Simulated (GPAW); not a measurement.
Crystal: Sn3Te.

```
CELL_PARAMETERS angstrom
4.86562 0.00000 0.00000
0.00000 4.86562 0.00000
0.00000 0.00000 4.86562
ATOMIC_POSITIONS crystal
Te 0.00000 0.00000 0.00000
Sn 0.00000 0.50000 0.50000
Sn 0.50000 0.00000 0.50000
Sn 0.50000 0.50000 0.00000
```

The cell comes from a database or a generator and needn't be the stable form of this composition.

```yaml
Program: GPAW 26.7.0
Task: relaxation of cell and atoms
Functional: PBEsol
Dispersion: D4
Potentials_or_basis: PAW data sets generated in the run's folder for this functional
Cutoff: 600 eV
Basis: pw
k_mesh: 6 × 6 × 6
Occupations: fermi-dirac, width 0.05 eV
Spin: no spin polarisation
```

At the start: pressure -4.0 GPa; volume 28.80 Å³/atom.

Task: How do energy, volume and symmetry change on relaxing?

Result: Over 4 steps the energy falls by 31.8 meV/atom and the volume is 26.38 Å³/atom (-8.4 %); space group Pm-3m (No. 221, to 0.05 Å).

The path:
```tsv
step	energy change (eV)	largest force (eV/Å)	pressure (GPa)	volume (Å³)
1	0.0000	0.0000	-3.96	115.19
2	-0.0206	0.0000	-3.67	114.31
3	-0.1260	0.0000	0.42	104.67
4	-0.1271	0.0000	-0.04	105.54
```

Final structure:
```
Te Sn
1.0
     4.72577    0.00000    0.00000
     0.00000    4.72577    0.00000
     0.00000    0.00000    4.72577
Te Sn
1 3
Direct
  0.00000 0.00000 0.00000
  0.00000 0.50000 0.50000
  0.50000 0.00000 0.50000
  0.50000 0.50000 0.00000
```

Caveat: the real-space grid changes only in steps as the cell moves; pairwise dispersion overbinds metals, which lowers pressure and volume.

Cost: the PBEsol+D4 cell relaxation behind this (4 atoms in its input) needed 2.5 min (wall time) on one thread of Arm Neoverse V2. The host was shared, so the time is rough.
